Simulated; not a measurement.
# BH4N2SSb: a spread of methods and bases

Aim: run BH4N2SSb under a spread of inputs, and see what each costs and gives.

The runs use an electronic-structure code, Gaussian basis; the settings change from run to run.

## Step 1: The relaxed structure

The geometry comes from an earlier relaxation with PBE0-D4 in a triple-zeta def2 set; it is a stationary point, not always the lowest conformer. Sb takes a core potential in def2 sets; no spin-orbit term is included.

SMILES `NB1[NH][SbH][S]1`, 9 atoms, charge 0, spin multiplicity 1.

Atoms are counted from 1 here; the program's logs count them from 0.

Bond lengths: N1–B2 1.403 Å, N1–H6 1.004 Å, N1–H7 1.003 Å, B2–N3 1.422 Å, B2–S5 1.869 Å, N3–Sb4 2.033 Å, N3–H8 1.006 Å, Sb4–S5 2.425 Å, Sb4–H9 1.729 Å. Angles: B2–N1–H6 123.2°, B2–N1–H7 122.5°, H6–N1–H7 114.3°, N1–B2–N3 128.2°, N1–B2–S5 122.7°, N3–B2–S5 109.1°, B2–N3–Sb4 100.5°, B2–N3–H8 127.7°, Sb4–N3–H8 128.5°, N3–Sb4–S5 73.8°, N3–Sb4–H9 96.5°, S5–Sb4–H9 96.5°, B2–S5–Sb4 76.2°.

## Step 2: r2SCAN50/x2c-TZVPPall

Set apart from the defaults: multiplicity 3.

Input file in.yaml:

```yaml
crystal:
  periodic: [false, false, false]
  atoms:
    - {symbol: N, position_ang: [1.165383, 1.060547, -0.793016]}
    - {symbol: B, position_ang: [0.122310, 0.251410, -0.317168]}
    - {symbol: N, position_ang: [0.209858, -0.888700, 0.528860]}
    - {symbol: Sb, position_ang: [-1.716903, -1.536043, 0.479035]}
    - {symbol: S, position_ang: [-1.668540, 0.545371, -0.763860]}
    - {symbol: H, position_ang: [2.127871, 0.920856, -0.542655]}
    - {symbol: H, position_ang: [1.005352, 1.850143, -1.391181]}
    - {symbol: H, position_ang: [1.036098, -1.399394, 0.789852]}
    - {symbol: H, position_ang: [-2.192829, -0.850591, 1.993133]}
basis:
  gaussian: {orbitals: x2c-TZVPPall}
magnetization: {spin_polarized: true, initial_magnetization: 2}
hamiltonian: {xc: {name: r2SCAN50}}
```

Run with:

```console
$ dft run in.yaml --threads 4 --pin off --events-out ev --progress --plain --max-ram 10444MiB
```

The log of the run:

```text
Functional definition: r2SCAN50
  name "r2SCAN50"
  cite "Bursch, Neugebauer, Ehlert & Grimme, J. Chem. Phys. 156, 134105 (2022) doi:10.1063/5.0086040"
  cite "Furness, Kaplan, Ning, Perdew & Sun, J. Phys. Chem. Lett. 11, 8208 (2020) doi:10.1021/acs.jpclett.0c02405"
  cite "Furness, Kaplan, Ning, Perdew & Sun, J. Phys. Chem. Lett. 11, 9248 (2020) doi:10.1021/acs.jpclett.0c03077"
  parent r2scan
  parameter a = 0.5
  parameter k0 = 0.174
  parameter k1 = 0.065
  parameter a1 = 4.9479
  exchange = (1 - a)*r2scan_x(k0 = k0, k1 = k1, a1 = a1) + a*exact_x
  correlation = r2scan_c
1766 factors; their error is unknown
mean field evaluation 1: about -190929.5920 eV, gradient 4.8e1 eV
mean field evaluation 2: about -190913.5198 eV, gradient 7.2e1 eV
mean field evaluation 4: about -190938.7157 eV, gradient 5.1e0 eV
mean field evaluation 8: about -190938.8875 eV, gradient 3.0e-1 eV
mean field evaluation 16: about -190938.9191 eV, gradient 2.8e-1 eV
mean field evaluation 32: about -190939.8408 eV, gradient 1.5e0 eV
mean field -190939.87723139 eV, -7016.9110645564 hartree, gradient 1.3e-5 eV, S^2 2.023092; 4 other end points of the search recorded, 0 dependent functions left out
reference -190939.87723892 eV, -7016.9110648330 hartree; 46, 44 occupied and 205, 207 virtual orbitals, 1766 factors
Total energy: -190939.87723892 eV, -7016.9110648330 hartree
Relativity: scalar
```

Run time: 23 s. Hardware: 4 threads of Intel Xeon 6975P-C, shared host; peak memory 1.9 GiB.

⟨S²⟩ 2.023.

## Step 3: HSE06/ANO-RCC-VTZP

Set apart from the defaults: unrestricted orbitals, D3(BJ) dispersion.

Edit in.yaml of step 2 so:

```diff
@@ -13,4 +13,5 @@
 basis:
-  gaussian: {orbitals: x2c-TZVPPall}
-magnetization: {spin_polarized: true, initial_magnetization: 2}
-hamiltonian: {xc: {name: r2SCAN50}}
+  gaussian: {orbitals: ANO-RCC-VTZP}
+magnetization: {spin_polarized: true, initial_magnetization: 0}
+hamiltonian: {xc: {name: HSE06}, dispersion: d3bj}
+output: {forces: true}
```

Launched as before.

The log of the run (excerpt; [...] marks lines left out):

```text
Functional definition: HSE06
  name "HSE06"
  cite "Heyd, Scuseria & Ernzerhof, J. Chem. Phys. 118, 8207 (2003) doi:10.1063/1.1564060"
  cite "Krukau, Vydrov, Izmaylov & Scuseria, J. Chem. Phys. 125, 224106 (2006) doi:10.1063/1.2404663"
  cite "Heyd & Scuseria, J. Chem. Phys. 120, 7274 (2004) doi:10.1063/1.1668634"
  cite "Ernzerhof & Perdew, J. Chem. Phys. 109, 3313 (1998) doi:10.1063/1.476928"
  cite "Perdew, Burke & Ernzerhof, Phys. Rev. Lett. 77, 3865 (1996) doi:10.1103/PhysRevLett.77.3865"
  parent pbe
[...]
  # The whole range is PBE's own exchange, as in plane waves. The composition of these papers is wPBEh.
[...]
2138 factors; their error is unknown
114 factors; integrals over basis functions are off by at most 3.1e-6 eV
[...]
Total energy: -190927.23475473 eV, -7016.4464621084 hartree
Relativity: scalar
Atom 0 at     1.165383     1.060547    -0.793016 Å, force    -0.001783     0.013098    -0.008810 eV/Å
Atom 1 at     0.122310     0.251410    -0.317168 Å, force     0.052590    -0.012405     0.017874 eV/Å
Atom 2 at     0.209858    -0.888700     0.528860 Å, force     0.028592     0.005494    -0.008824 eV/Å
Atom 3 at    -1.716903    -1.536043     0.479035 Å, force    -0.021953    -0.041415     0.008750 eV/Å
Atom 4 at    -1.668540     0.545371    -0.763860 Å, force    -0.026399     0.027826    -0.018420 eV/Å
Atom 5 at     2.127871     0.920856    -0.542655 Å, force    -0.025388     0.008529    -0.010169 eV/Å
Atom 6 at     1.005352     1.850143    -1.391181 Å, force     0.013240    -0.021880     0.018950 eV/Å
Atom 7 at     1.036098    -1.399394     0.789852 Å, force    -0.023615     0.013991    -0.001907 eV/Å
Atom 8 at    -2.192829    -0.850591     1.993133 Å, force     0.004716     0.006761     0.002556 eV/Å
Dipole moment:     0.421222    -0.285635     0.128885 e Å
```

Run time: 14 s. Hardware: 4 threads of Intel Xeon 6975P-C, shared host; peak memory 1.7 GiB.

Largest force 0.057 eV/Å, dipole 2.52 D, ⟨S²⟩ 0.000.

## Step 4: B2PLYP/def2-TZVP

Set apart from the defaults: atoms shaken by 0.08 Å, a grid of angular degree 47.

Input file in.yaml:

```yaml
crystal:
  periodic: [false, false, false]
  atoms:
    - {symbol: N, position_ang: [1.210316, 0.992718, -0.815792]}
    - {symbol: B, position_ang: [0.085222, 0.234278, -0.281873]}
    - {symbol: N, position_ang: [0.215241, -0.924162, 0.646275]}
    - {symbol: Sb, position_ang: [-1.709477, -1.505383, 0.364290]}
    - {symbol: S, position_ang: [-1.645816, 0.643011, -0.896522]}
    - {symbol: H, position_ang: [2.132284, 0.947041, -0.713248]}
    - {symbol: H, position_ang: [0.951262, 1.812502, -1.359909]}
    - {symbol: H, position_ang: [1.037091, -1.461222, 0.820592]}
    - {symbol: H, position_ang: [-2.130995, -0.783100, 1.971550]}
basis:
  gaussian: {orbitals: def2-TZVP, final_grid: {core_spheres: 20, valence_spheres: 16, degree: 47}}
hamiltonian: {xc: {name: B2PLYP}}
output: {forces: true}
```

The command is unchanged.

The log of the run (excerpt; [...] marks lines left out):

```text
Functional definition: B2PLYP
  name "B2PLYP"
  cite "Grimme, J. Chem. Phys. 124, 034108 (2006) doi:10.1063/1.2148954"
  cite "Becke, Phys. Rev. A 38, 3098 (1988) doi:10.1103/PhysRevA.38.3098"
  cite "Lee, Yang & Parr, Phys. Rev. B 37, 785 (1988) doi:10.1103/PhysRevB.37.785"
[...]
1482 factors; integrals over basis functions are off by at most 1.1e-3 eV
[...]
mean field -21077.64501788 eV, -774.5891674660 hartree, gradient 5.9e-6 eV, S^2 0.000000; 0 other end points of the search recorded, 0 dependent functions left out
12 core orbitals not correlated: weight in the atoms' cores, before any rotation towards them, 1.000 or more for the frozen orbitals, at most 0.000 for the correlated occupied ones
reference -21077.64518406 eV, -774.5891735733 hartree; 19, 19 occupied and 173, 173 virtual orbitals, 1482 factors
second order -33.78695010 eV of doubles, -0.00000000 eV of singles
[...]
Total energy: -21086.76766059 eV, -774.9244184022 hartree
Atom 0 at     1.210316     0.992718    -0.815792 Å, force    -6.045396     0.598488    -0.626626 eV/Å
Atom 1 at     0.085222     0.234278    -0.281873 Å, force     2.710356    -0.128599     0.078092 eV/Å
Atom 2 at     0.215241    -0.924162     0.646275 Å, force    -1.158667     2.063614    -1.627223 eV/Å
Atom 3 at    -1.709477    -1.505383     0.364290 Å, force    -0.755747     0.292541     1.177536 eV/Å
Atom 4 at    -1.645816     0.643011    -0.896522 Å, force     0.543156    -0.966959     0.919975 eV/Å
Atom 5 at     2.132284     0.947041    -0.713248 Å, force     4.348979    -0.748521     0.961487 eV/Å
Atom 6 at     0.951262     1.812502    -1.359909 Å, force     0.109126    -0.368996     0.135473 eV/Å
Atom 7 at     1.037091    -1.461222     0.820592 Å, force     0.357780    -0.256088    -0.074765 eV/Å
Atom 8 at    -2.130995    -0.783100     1.971550 Å, force    -0.109588    -0.485480    -0.943949 eV/Å
Dipole moment:     0.327995    -0.348135     0.033504 e Å
```

Wall time 9 s (4 threads of Intel Xeon 6975P-C, shared host); peak memory 0.73 GiB.

Largest force 6.107 eV/Å, dipole 2.30 D.

## Step 5: BHLYP/def2-mTZVPP

Set apart from the defaults: charge +1, multiplicity 2.

Input file in.yaml:

```yaml
crystal:
  periodic: [false, false, false]
  atoms:
    - {symbol: N, position_ang: [1.165383, 1.060547, -0.793016]}
    - {symbol: B, position_ang: [0.122310, 0.251410, -0.317168]}
    - {symbol: N, position_ang: [0.209858, -0.888700, 0.528860]}
    - {symbol: Sb, position_ang: [-1.716903, -1.536043, 0.479035]}
    - {symbol: S, position_ang: [-1.668540, 0.545371, -0.763860]}
    - {symbol: H, position_ang: [2.127871, 0.920856, -0.542655]}
    - {symbol: H, position_ang: [1.005352, 1.850143, -1.391181]}
    - {symbol: H, position_ang: [1.036098, -1.399394, 0.789852]}
    - {symbol: H, position_ang: [-2.192829, -0.850591, 1.993133]}
basis:
  gaussian: {orbitals: def2-mTZVPP}
total_charge: 1
magnetization: {spin_polarized: true, initial_magnetization: 1}
hamiltonian: {xc: {name: BHLYP}}
```

Launched as before.

The log of the run:

```text
Functional definition: BHLYP
  name "BHLYP"
  cite "Becke, J. Chem. Phys. 98, 1372 (1993) doi:10.1063/1.464304"
  cite "Becke, Phys. Rev. A 38, 3098 (1988) doi:10.1103/PhysRevA.38.3098"
  cite "Lee, Yang & Parr, Phys. Rev. B 37, 785 (1988) doi:10.1103/PhysRevB.37.785"
  parameter a = 0.5
  exchange = (1 - a)*b88_x + a*exact_x
  correlation = lyp_c
1532 factors; their error is unknown
mean field evaluation 1: about -21066.7566 eV, gradient 6.6e1 eV
mean field evaluation 2: about -20985.5508 eV, gradient 1.2e2 eV
mean field evaluation 4: about -21085.6622 eV, gradient 7.4e0 eV
mean field evaluation 8: about -21086.0548 eV, gradient 8.4e-1 eV
mean field evaluation 16: about -21086.1572 eV, gradient 1.7e-1 eV
mean field evaluation 32: about -21086.6435 eV, gradient 1.1e-4 eV
mean field -21086.64350757 eV, -774.9198558628 hartree, gradient 2.5e-5 eV, S^2 0.764693; 4 other end points of the search recorded, 0 dependent functions left out
reference -21086.64367864 eV, -774.9198621495 hartree; 31, 30 occupied and 119, 120 virtual orbitals, 1532 factors
Total energy: -21086.64367864 eV, -774.9198621495 hartree
```

It took 3.6 s on 4 threads of Intel Xeon 6975P-C, shared host; peak memory 0.58 GiB.

⟨S²⟩ 0.765.

## Step 6: B97M-V/def2-SVP

Set apart from the defaults: charge +1, multiplicity 2.

Edit in.yaml of step 5 so:

```diff
@@ -13,5 +13,5 @@
 basis:
-  gaussian: {orbitals: def2-mTZVPP}
+  gaussian: {orbitals: def2-SVP}
 total_charge: 1
 magnetization: {spin_polarized: true, initial_magnetization: 1}
-hamiltonian: {xc: {name: BHLYP}}
+hamiltonian: {xc: {name: B97M-V}}
```

Same command.

The log of the run (excerpt; [...] marks lines left out):

```text
Functional definition: B97M-V
  name "B97M-V"
  cite "Mardirossian & Head-Gordon, J. Chem. Phys. 142, 074111 (2015) doi:10.1063/1.4907719"
  cite "Becke, J. Chem. Phys. 107, 8554 (1997) doi:10.1063/1.475007"
  cite "Vydrov & Van Voorhis, J. Chem. Phys. 133, 244103 (2010) doi:10.1063/1.3521275"
  # Of w^i u^j: cxij and so on, Table III.
[...]
  gx(w, u) = cx00 + cx01*u + cx02*u^2 + (cx10 + cx11*u)*w
  gss(w, u) = css00 + css02*u^2 + css10*w + (css32*w^3 + css42*w^4)*u^2
  gos(w, u) = cos00 + cos01*u + cos03*u^3 + cos10*w + cos32*w^3*u^2
[...]
      + integral(e_c_pw_mod_opposite_spin*gos(b97_w_opposite, b97_u_opposite)) + vv10(b, c)
1251 factors; their error is unknown
[...]
mean field -21080.01099082 eV, -774.6761153681 hartree, gradient 4.9e-5 eV, S^2 0.756136; 4 other end points of the search recorded, 0 dependent functions left out
reference -21080.01104155 eV, -774.6761172323 hartree; 31, 30 occupied and 75, 76 virtual orbitals, 1251 factors
Total energy: -21080.01104155 eV, -774.6761172323 hartree
```

Run time: 4.6 s. Hardware: 4 threads of Intel Xeon 6975P-C, shared host.

⟨S²⟩ 0.756.

## Step 7: wB97/def2-TZVP

This run has charge -1, multiplicity 2, atoms shaken by 0.03 Å, relativity set to none.

Input file in.yaml:

```yaml
crystal:
  periodic: [false, false, false]
  atoms:
    - {symbol: N, position_ang: [1.131897, 1.104445, -0.856582]}
    - {symbol: B, position_ang: [0.114831, 0.286394, -0.300244]}
    - {symbol: N, position_ang: [0.193829, -0.902331, 0.500036]}
    - {symbol: Sb, position_ang: [-1.718330, -1.589474, 0.461905]}
    - {symbol: S, position_ang: [-1.656822, 0.553223, -0.806370]}
    - {symbol: H, position_ang: [2.149731, 0.905438, -0.544368]}
    - {symbol: H, position_ang: [0.966585, 1.858769, -1.340886]}
    - {symbol: H, position_ang: [1.054183, -1.372150, 0.793625]}
    - {symbol: H, position_ang: [-2.242607, -0.842678, 2.010169]}
basis:
  gaussian: {orbitals: def2-TZVP}
total_charge: -1
magnetization: {spin_polarized: true, initial_magnetization: 1}
hamiltonian: {xc: {name: wB97}, pseudopotentials: {relativity: none}}
```

Same command.

The log of the run (excerpt; [...] marks lines left out):

```text
Functional definition: wB97
  name "wB97"
  cite "Chai & Head-Gordon, J. Chem. Phys. 128, 084106 (2008) doi:10.1063/1.2834918"
  cite "Becke, J. Chem. Phys. 107, 8554 (1997) doi:10.1063/1.475007"
[...]
  # The coefficients of nought are those of the uniform gas.
[...]
      + integral(e_c_pw_opposite_spin*poly(b97_u_opposite, 1, cos1, cos2, cos3, cos4))
1299 factors; their error is unknown
428 factors; integrals over basis functions are off by at most 2.2e-5 eV
[...]
mean field -21099.17468413 eV, -775.3803681077 hartree, gradient 4.2e-5 eV, S^2 0.757030; 2 other end points of the search recorded, 0 dependent functions left out
reference -21099.17467629 eV, -775.3803678193 hartree; 32, 31 occupied and 172, 173 virtual orbitals, 1299 factors
Total energy: -21099.17467629 eV, -775.3803678193 hartree
```

Run time: 6.5 s. Hardware: 4 threads of Intel Xeon 6975P-C, shared host; peak memory 0.61 GiB.

⟨S²⟩ 0.757.

## Step 8: r2SCAN/ANO-RCC-VTZP

Options: charge +1, multiplicity 2, D3(BJ) dispersion.

Input file in.yaml:

```yaml
crystal:
  periodic: [false, false, false]
  atoms:
    - {symbol: N, position_ang: [1.165383, 1.060547, -0.793016]}
    - {symbol: B, position_ang: [0.122310, 0.251410, -0.317168]}
    - {symbol: N, position_ang: [0.209858, -0.888700, 0.528860]}
    - {symbol: Sb, position_ang: [-1.716903, -1.536043, 0.479035]}
    - {symbol: S, position_ang: [-1.668540, 0.545371, -0.763860]}
    - {symbol: H, position_ang: [2.127871, 0.920856, -0.542655]}
    - {symbol: H, position_ang: [1.005352, 1.850143, -1.391181]}
    - {symbol: H, position_ang: [1.036098, -1.399394, 0.789852]}
    - {symbol: H, position_ang: [-2.192829, -0.850591, 1.993133]}
basis:
  gaussian: {orbitals: ANO-RCC-VTZP}
total_charge: 1
magnetization: {spin_polarized: true, initial_magnetization: 1}
hamiltonian: {xc: {name: r2SCAN}, dispersion: d3bj}
output: {forces: true}
```

The command is unchanged.

The log of the run (excerpt; [...] marks lines left out):

```text
Warning: the engine holds no damping parameters fitted to this dispersion correction and functional, so the run takes those fitted to r2scan beside the three-body term, which d3bj leaves out (hamiltonian.dispersion, under Limitations)
Functional definition: r2SCAN
  name "r2SCAN"
  cite "Furness, Kaplan, Ning, Perdew & Sun, J. Phys. Chem. Lett. 11, 8208 (2020) doi:10.1021/acs.jpclett.0c02405"
  cite "Furness, Kaplan, Ning, Perdew & Sun, J. Phys. Chem. Lett. 11, 9248 (2020) doi:10.1021/acs.jpclett.0c03077"
  parent r2scan
[...]
1948 factors; their error is unknown
[...]
mean field -190933.44243663 eV, -7016.6745902108 hartree, gradient 3.0e-5 eV, S^2 0.760891; 4 other end points of the search recorded, 0 dependent functions left out
[...]
reference -190933.44247372 eV, -7016.6745915737 hartree; 45, 44 occupied and 203, 204 virtual orbitals, 1948 factors
Total energy: -190933.51565390 eV, -7016.6772808958 hartree
Relativity: scalar
Atom 0 at     1.165383     1.060547    -0.793016 Å, force    -0.492990    -0.203119     0.078747 eV/Å
Atom 1 at     0.122310     0.251410    -0.317168 Å, force     0.323925    -0.429403     0.050495 eV/Å
Atom 2 at     0.209858    -0.888700     0.528860 Å, force     0.022443    -0.023506     0.016962 eV/Å
Atom 3 at    -1.716903    -1.536043     0.479035 Å, force     0.256994     0.202721    -0.024948 eV/Å
Atom 4 at    -1.668540     0.545371    -0.763860 Å, force    -0.446794     0.283052    -0.139036 eV/Å
Atom 5 at     2.127871     0.920856    -0.542655 Å, force     0.290497    -0.001900     0.080952 eV/Å
Atom 6 at     1.005352     1.850143    -1.391181 Å, force     0.008650     0.274963    -0.157026 eV/Å
Atom 7 at     1.036098    -1.399394     0.789852 Å, force     0.120775    -0.092159     0.104946 eV/Å
Atom 8 at    -2.192829    -0.850591     1.993133 Å, force    -0.083499    -0.010648    -0.011092 eV/Å
Dipole moment:     0.750271     0.203467    -0.039837 e Å
```

Wall time 20 s (4 threads of Intel Xeon 6975P-C, shared host); peak memory 0.86 GiB.

Largest force 0.547 eV/Å, ⟨S²⟩ 0.761.

## Step 9: The runs in one table

```csv
level,charge,multiplicity,geometry,functions,energy (eV),time
r2SCAN50/x2c-TZVPPall,0,3,relaxed,251,-190939.877,23 s
HSE06/ANO-RCC-VTZP,0,1,relaxed,248,-190927.235,14 s
B2PLYP/def2-TZVP,0,1,shaken,204,-21086.768,9 s
BHLYP/def2-mTZVPP,1,2,relaxed,150,-21086.644,3.6 s
B97M-V/def2-SVP,1,2,relaxed,106,-21080.011,4.6 s
wB97/def2-TZVP,-1,2,shaken,204,-21099.175,6.5 s
r2SCAN/ANO-RCC-VTZP,1,2,relaxed,248,-190933.516,20 s
```

## Step 10: Results

```
quantity                        value
    runs                            7
quickest     BHLYP/def2-mTZVPP, 3.6 s
 slowest  r2SCAN50/x2c-TZVPPall, 23 s
```

In words: The runs differ in state or geometry as well as level, so their energies can't be set against each other. r2SCAN50/x2c-TZVPPall took 6 times as long as BHLYP/def2-mTZVPP. The jobs differ in tasks and options as well as level. At the PBE0-D4/def2-TZVP geometry and in the same state, the sound runs without point charges leave forces up to 0.06 eV/Å (HSE06/ANO-RCC-VTZP), against 6.1 eV/Å where the atoms were moved.
